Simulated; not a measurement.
# Mg7VO8: which magnetic state does the SCF reach?

How much does the result for Mg7VO8 depend on the starting moments? The same cell is run from several starts. System: Mg7VO8, a small unrelaxed supercell with one substitutional d or f atom; the cell holds 16 atoms. One Mg of COD entry 1000053 is replaced by V, with no charge compensation.

Method: DFT PBE, PAW, plane waves, scalar-relativistic.

## (1) The system as given

Symmetry: P1, No. 1, triclinic system. Conventional cell: a = 5.964 Å, b = 5.964 Å, c = 5.964 Å, α = 60.00°, β = 60.00°, γ = 60.00°. Around Mg (site symmetry 1) lie 6 O at 2.08 to 2.16 Å. Around Mg (site symmetry 1) lie 6 O at 2.03 to 2.21 Å. Mg (site symmetry 1) has 6 O at 2.03 to 2.12 Å as nearest neighbours. Mg (site symmetry 1) is surrounded by 6 O at 2.04 to 2.18 Å. Mg (site symmetry 1) is surrounded by 6 O at 2.04 to 2.17 Å. Mg (site symmetry 1) is surrounded by 6 O at 2.10 to 2.18 Å. Mg (site symmetry 1) has 6 O at 1.99 to 2.16 Å as nearest neighbours. V (site symmetry 1) has 6 O at 2.06 to 2.13 Å as nearest neighbours. Only part of the 16 independent sites is listed.

Structure file:

```
Mg V O
1.0
     0.00000    4.21700    4.21700
     4.21700    0.00000    4.21700
     4.21700    4.21700    0.00000
Mg V O
7 1 8
Cartesian
  0.0322 4.2129 4.2297
  2.0639 2.0523 0.0145
  6.3606 4.2371 2.1648
  4.2844 6.2865 6.3448
  8.3958 6.3342 6.3466
  6.3053 4.2293 6.3461
  6.2971 6.3084 4.2793
  4.2418 4.2198 4.2227
  2.1313 2.1325 2.1344
  4.2724 4.2270 2.0946
  4.2413 2.0961 4.2637
  6.3051 4.2660 4.2461
  2.1234 4.2365 4.2869
  4.2418 6.3378 4.1675
  4.1763 4.2533 6.2934
  6.3330 6.3416 6.2691
```

Labels such as O16 number the atoms in the order of the input file.

First come: usual moment, plain SCF; no spin polarisation; spin on, no moments given (the program may seed its own), plain SCF. Further starts follow from what these give.

“Plain SCF” means no search for lower states. The default search lets the program follow hints of a lower state (another filling of open shells, a soft direction), where it sees any. The standard and full searches may also try other magnetic orders and fillings, and need not reach the lowest state. With a search on, the program may also reshape the start on open shells. Ends within 0.2 meV/atom and 0.1 μB count as one state.

Moments by site are taken inside atomic spheres; the rest lies between them.

## (2) Usual moment, plain SCF

input.yaml

```yaml
crystal:
  lattice:
    - [0.0, 4.217, 4.217]
    - [4.217, 0.0, 4.217]
    - [4.217, 4.217, 0.0]
  atoms:
    - { symbol: Mg, position: [0.9972032, 0.00580329, 0.00183386] }
    - { symbol: Mg, position: [0.00033198, 0.00309972, 0.48633052] }
    - { symbol: Mg, position: [0.00489931, 0.50844878, 0.99987865] }
    - { symbol: Mg, position: [0.98967498, 0.51490756, 0.50107175] }
    - { symbol: Mg, position: [0.50806369, 0.99694746, 0.99400314] }
    - { symbol: Mg, position: [0.50629632, 0.99859127, 0.49661427] }
    - { symbol: Mg, position: [0.50871522, 0.50604773, 0.98722438] }
    - { symbol: V, position: [0.49806346, 0.50328184, 0.50259187], spin: 2.0 }
    - { symbol: O, position: [0.25320814, 0.25293138, 0.25247801] }
    - { symbol: O, position: [0.24296332, 0.25373806, 0.75939949] }
    - { symbol: O, position: [0.25119346, 0.7598921, 0.24586706] }
    - { symbol: O, position: [0.26167961, 0.74523009, 0.74993186] }
    - { symbol: O, position: [0.7588333, 0.25774956, 0.24578875] }
    - { symbol: O, position: [0.74265393, 0.24561696, 0.76026856] }
    - { symbol: O, position: [0.75531932, 0.7370609, 0.25329756] }
    - { symbol: O, position: [0.74432165, 0.74229957, 0.7594866] }
magnetization:
  spin_polarized: true
hamiltonian:
  xc: pbe
  pseudopotentials: { kind: paw }
basis:
  ecutwfc: 420
kpoints:
  mp_grid: { grid: [2, 2, 2] }
scf:
  occupations: { method: fermi_dirac, width: 0.05 }
  lower_state_search: "off"
output:
  forces: true
  stress: true
```

The run is started by

```console
> dft run input.yaml --threads 4 --pin off --max-ram 9216MiB --backend cpu --events-out ev --progress --plain --runs-dir out
```

Log:

```text
Engine: dft, aarch64-unknown-linux-gnu
Pseudopotentials: kind: paw
Pseudopotential: Mg, paw, valence charge 10, recommended cutoff 420 eV (normal), Mg.paw
Pseudopotential: V, paw, valence charge 13, recommended cutoff 420 eV (normal), V.paw
Pseudopotential: O, paw, valence charge 6, recommended cutoff 420 eV (normal), O.paw
Functional definition: PBE
  parameter kappa = 0.804
  parameter beta = 0.06672455060314922
  exchange = pbe_x(kappa = kappa, mu = beta*pi^2/3)
  correlation = pbe_c(beta = beta)
Crystal: 16 atoms, lattice volume = 149.983 Å³
Basis set: ecut = 420 eV, 2891 PW (Γ), exchange–correlation on 80×80×80 points (8 copies of the dense FFT grid, shifted against one another)
Bands: 83, of which v1, the nominal top of the filled ones, is band 66 counted from 1 (65 counted from 0)
Symmetry: 1 space group operations
Space group: P1 (ITA 1), of the structure as read, at distance tolerance 5.3e-5 Å
Magnetic group: BNS 1.1 (UNI 1), of the structure as read, at distance tolerance 5.3e-5 Å
k-points: 8
Non-local potential: Mg, projectors of the file, l = 0: 3, l = 1: 2, l = 2: 1
Non-local potential: V, projectors of the file, l = 0: 3, l = 1: 2, l = 2: 3, l = 3: 1
Non-local potential: O, projectors of the file, l = 0: 2, l = 1: 2, l = 2: 1
PAW form: soft (Blöchl's): semilocal exchange-correlation on the pseudo side does not see the compensation charge
PAW one-centre angular grid: Mg, 110 points (default); XC on 64 Gauss nodes
PAW one-centre angular grid: V, 590 points (default); XC on 64 Gauss nodes
PAW one-centre angular grid: O, 110 points (default); XC on 64 Gauss nodes
Initial density: superposition of atomic densities (chi_scale 0.1, normalization cell, long waves kept (reshape's long-wave potential 0.01 eV rms))
Starting moments: Σ|m| = 2 μB on 1 of 16 sites
Initial wavefunctions: pseudopotential atomic-orbital guess
Functional: x = pbe(κ = 0.804, μ = 0.2195149727645171), c = pbe(β = 0.06672455060314922)
SCF iter   1: F=—  HF=-20940.469782 eV  |F-HF|=—  |Δ(HF+E_count)|=         —  Δρ=7.04e-2 (↑7.04e-2 ↓4.04e-2)  dr2=1.61e1  dr2_m=8.11e-1  M=3.000 μB ∫|m|=3.149 μB  β_m=1.00  ethr=3.10e-3  ⟨swp⟩=5.6  Hψ=4984  notcnv=0  defer=40
preconditioner: auto → Resta (q_TF=auto, 2.667 Å⁻¹)  ε∞=4.1  [insulator: Δε(μ)=0.923 eV  Ē_g=14.117 eV  σ=0.050 eV  W_gap=1.00  n_scr=58 (ndim 8)  ℏωp=24.8 eV  f_vac=0.000  D(μ)=0.00/eV (n_scr^D=0)  ε∞_Penn≈4.1]
spin=Collinear: Resta preconditioning applied to the charge; magnetization (m = ρ↑ − ρ↓) channel mixes plain (no charge-response kernel on spin).
SCF iter   2: F=—  HF=-20938.481685 eV  |F-HF|=—  |Δ(HF+E_count)|=    1.99e0  Δρ=2.74e-2 (↑2.74e-2 ↓2.52e-2)  dr2=2.71e0  dr2_m=3.30e-2  M=3.000 μB ∫|m|=3.123 μB  β_m=1.00  ethr=3.10e-3  ⟨swp⟩=3.0  Hψ=2677  notcnv=0  defer=138
SCF iter   3: F=—  HF=-20938.498752 eV  |F-HF|=—  |Δ(HF+E_count)|=   1.71e-2  Δρ=1.62e-2 (↑1.62e-2 ↓1.52e-2)  dr2=8.86e-1  dr2_m=7.30e-3  M=3.000 μB ∫|m|=3.122 μB  β_m=1.00  ethr=2.07e-3  ⟨swp⟩=2.1  Hψ=1493  notcnv=0  defer=162
SCF iter   4: F=—  HF=-20938.709138 eV  |F-HF|=—  |Δ(HF+E_count)|=   2.10e-1  Δρ=5.43e-3 (↑5.43e-3 ↓4.09e-3)  dr2=7.16e-2  dr2_m=2.86e-3  M=2.999 μB ∫|m|=3.116 μB  β_m=0.30  ethr=6.76e-4  ⟨swp⟩=2.3  Hψ=2293  notcnv=0  defer=162
SCF iter   5: F=—  HF=-20938.754202 eV  |F-HF|=—  |Δ(HF+E_count)|=   4.51e-2  Δρ=1.66e-3 (↑1.66e-3 ↓1.51e-3)  dr2=7.51e-3  dr2_m=1.30e-4  M=3.000 μB ∫|m|=3.121 μB  β_m=1.00  ethr=5.46e-5  ⟨swp⟩=2.0  Hψ=2225  notcnv=0  defer=183
SCF iter   6: F=—  HF=-20938.768103 eV  |F-HF|=—  |Δ(HF+E_count)|=   1.39e-2  Δρ=9.95e-4 (↑9.63e-4 ↓9.95e-4)  dr2=2.33e-3  dr2_m=3.53e-5  M=3.000 μB ∫|m|=3.121 μB  β_m=0.30  ethr=5.73e-6  ⟨swp⟩=2.0  Hψ=2221  notcnv=0  defer=183
SCF iter   7: F=—  HF=-20938.776741 eV  |F-HF|=—  |Δ(HF+E_count)|=   8.64e-3  Δρ=4.13e-4 (↑4.13e-4 ↓3.00e-4)  dr2=2.19e-4  dr2_m=6.09e-5  M=3.000 μB ∫|m|=3.120 μB  β_m=0.30  ethr=1.78e-6  ⟨swp⟩=2.0  Hψ=2285  notcnv=0  defer=183
SCF iter   8: F=—  HF=-20938.780031 eV  |F-HF|=—  |Δ(HF+E_count)|=   3.29e-3  Δρ=2.14e-4 (↑1.38e-4 ↓2.14e-4)  dr2=1.44e-4  dr2_m=8.33e-6  M=3.000 μB ∫|m|=3.120 μB  β_m=1.00  ethr=1.68e-7  ⟨swp⟩=2.0  Hψ=2193  notcnv=0  defer=183
SCF iter   9: F=—  HF=-20938.781712 eV  |F-HF|=—  |Δ(HF+E_count)|=   1.68e-3  Δρ=6.55e-5 (↑6.55e-5 ↓6.26e-5)  dr2=1.95e-5  dr2_m=9.42e-7  M=3.000 μB ∫|m|=3.119 μB  β_m=0.30  ethr=1.10e-7  ⟨swp⟩=2.0  Hψ=2133  notcnv=0  defer=183
SCF iter  10: F=—  HF=-20938.782489 eV  |F-HF|=—  |Δ(HF+E_count)|=   7.77e-4  Δρ=3.94e-5 (↑3.94e-5 ↓3.32e-5)  dr2=3.96e-6  dr2_m=6.07e-7  M=3.000 μB ∫|m|=3.119 μB  β_m=0.30  ethr=1.49e-8  ⟨swp⟩=2.0  Hψ=2052  notcnv=0  defer=183
Mixer restart at iter 10: flushing history
spin-set hold released at iteration 10 (site moments contracting): the magnetisation degrees of freedom join the quasi-Newton model from the next iteration; the mixer history was flushed
SCF iter  11: F=—  HF=-20938.782872 eV  |F-HF|=—  |Δ(HF+E_count)|=   3.83e-4  Δρ=3.37e-5 (↑3.37e-5 ↓2.65e-5)  dr2=3.04e-6  dr2_m=3.81e-7  M=3.000 μB ∫|m|=3.119 μB  β_m=0.65  ethr=3.02e-9  ⟨swp⟩=2.0  Hψ=2057  notcnv=0  defer=183
SCF iter  12: F=—  HF=-20938.783251 eV  |F-HF|=—  |Δ(HF+E_count)|=   3.79e-4  Δρ=2.08e-5 (↑2.08e-5 ↓5.73e-6)  dr2=7.52e-7  dr2_m=1.33e-7  M=3.000 μB ∫|m|=3.118 μB  β_m=0.62  ethr=2.32e-9  ⟨swp⟩=2.0  Hψ=2183  notcnv=0  defer=183
iter 13 did not close the SCF: its close was put off for a magnetic moment that had not settled (scf_convergence_deferred on its scf_iter line)
SCF iter  13: F=-20938.783224 eV  HF=-20938.783224 eV  |F-HF|=7.30e-9  |Δ(HF+E_count)|=   2.67e-5  Δρ=6.99e-6 (↑6.99e-6 ↓5.18e-6)  dr2=8.91e-8  dr2_m=2.00e-8  M=3.000 μB ∫|m|=3.118 μB  β_m=0.70  ethr=7.63e-11  ⟨swp⟩=2.4  Hψ=4643  notcnv=0
SCF iter  14: F=-20938.783224 eV  HF=-20938.783224 eV  |F-HF|=1.31e-8  |Δ(HF+E_count)|=   3.43e-8  Δρ=3.62e-6 (↑3.62e-6 ↓1.80e-6)  dr2=2.93e-8  dr2_m=4.51e-9  M=3.000 μB ∫|m|=3.118 μB  ethr=6.80e-11  ⟨swp⟩=2.0  Hψ=4190  notcnv=0
SCF 1 converged in 14 iterations: F = -20938.783224 eV  dr2 = 2.93e-8
this state was not tested for a lower state beside it, because too few of the mixer's solves of this state at the end of the SCF gave a reading for the test (the SCF was short, the solves that were read can be of a state that the SCF has left, the mixer's history had been emptied shortly before, the bands' solves  [...]
SCF converged after 14 iterations
Magnetization: 2.9999 μB (66.9999 up, 64.0001 down)
Absolute magnetization: 3.1240 μB (∫|ρ↑−ρ↓|, with the PAW one-centre terms)
Spin contamination: 0.0074 ħ² per cell (⟨S²⟩ above its minimum at these occupations)
Per-site moments (μB) at R_I (Å): [(-0.00045809932711228665, 0.8588612150841707), (0.001284535265262655, 0.8391863108255442), (0.0014933314388621563, 0.839318481558005), (0.0012397144593981428, 0.8401224400636248), (0.0013155367172246876, 0.841039021688727), (0.0014662658460437947, 0.8651129770737717), (0.001137015233923656, 0.8210510642893475), (2.071740323578481, 0.8513913832941691), (0.0015722567303630014, 0.8651129770737717), (0.017672145801921252, 0.8588612150841707), (0.01538377561562785, 0.8416516033303412), (0.020993280916343848, 0.8426119950890223), (0.01504335715124628, 0.8391863108255442), (0.014741382640371623, 0.841039021688727), (0.01716101711726211, 0.839318481558005), (0.0014646983915985565, 0.8210510642893475)]
Free energy (F): -20938.783224 eV
Harris-Foulkes:  -20938.783224 eV  (|F-HF|=1.31e-8)
Internal energy: -20938.782378 eV  (E = F + TS)
E sigma→0 (E₀):  -20938.782801 eV
Entropy (-TS):   -0.000846 eV (-0.053 meV/atom)
Fermi energy:    13.148716 eV
--- Per-component energies (eV) ---
  E_band       = -2179.850612
  E_kinetic    = 2307.068128
  E_local      = -12438.158177  (includes V_loc(G=0)·N_el)
  E_nonlocal   = 1009.090091
  E_hartree    = 4412.728487
  E_xc         = -941.209048
  E_vxc        = -1204.025176  (∫ρ·V_xc dr)
  E_paw        = -4426.895770  (= ΣΔE_a)
  E_vpaw       = -679.303158  (= ΣTr[D̂ρ^β])
  E_aug_tail   = 0.020251  (compensation charges beyond the density's cutoff)
  E_ewald      = -10861.426340
  E_smearing   = -0.000846  (= −TS)
  E_closure    = -0.000000  (closes the sum)
  Σ components = -20938.783224   (vs F -20938.783224, Δ=0.00e0)
--- Forces (eV/Å), atoms counted from 1 ---
  atom   1  Mg    -0.34622341    -0.06685964     0.34579890
  atom   2  Mg     0.63564697     0.66379545     0.47102867
  atom   3  Mg    -0.48873571     0.27710316    -0.26438032
  atom   4  Mg    -0.98117048     0.83337518    -0.14335447
  atom   5  Mg     0.64134635    -0.18344890    -0.21755349
  atom   6  Mg     0.56845089    -0.59941738    -0.09925879
  atom   7  Mg     0.47280556     0.41573379    -0.98605553
  atom   8  V     -0.49257598    -0.04877590    -0.47180040
  atom   9  O     -0.01606559     0.12436376    -0.02765801
  atom  10  O     -0.43823102    -0.17562035    -0.20339016
  atom  11  O     -0.09919519    -0.45317266    -0.41924517
  atom  12  O      1.06619105    -0.63181538    -0.08351411
  atom  13  O     -0.61112450    -0.14708681    -0.76183079
  atom  14  O     -0.44853430     0.55291844     0.44876776
  atom  15  O      0.63748220    -0.28108241     1.27246992
  atom  16  O     -0.10007862    -0.28002182     1.13994157
  max |Σ_I F_I| component: 3.44e-5 eV/Å
--- Stress (GPa, compression-positive) ---
        7.192162       0.119212      -0.328470
        0.119212       6.363425      -0.084812
       -0.328470      -0.084808       6.937565
  P = ⅓ Tr σ = 6.8311 GPa (68.311 kbar)
```

It took 3.9 s on 4 threads of Arm Neoverse V2, shared host; peak memory 0.62 GiB.

End: ferromagnetic, site moments V8 2.07 μB, total 3.00 μB per cell, a gap of 0.53 eV on the k-mesh.

[end of part 1 of 3]
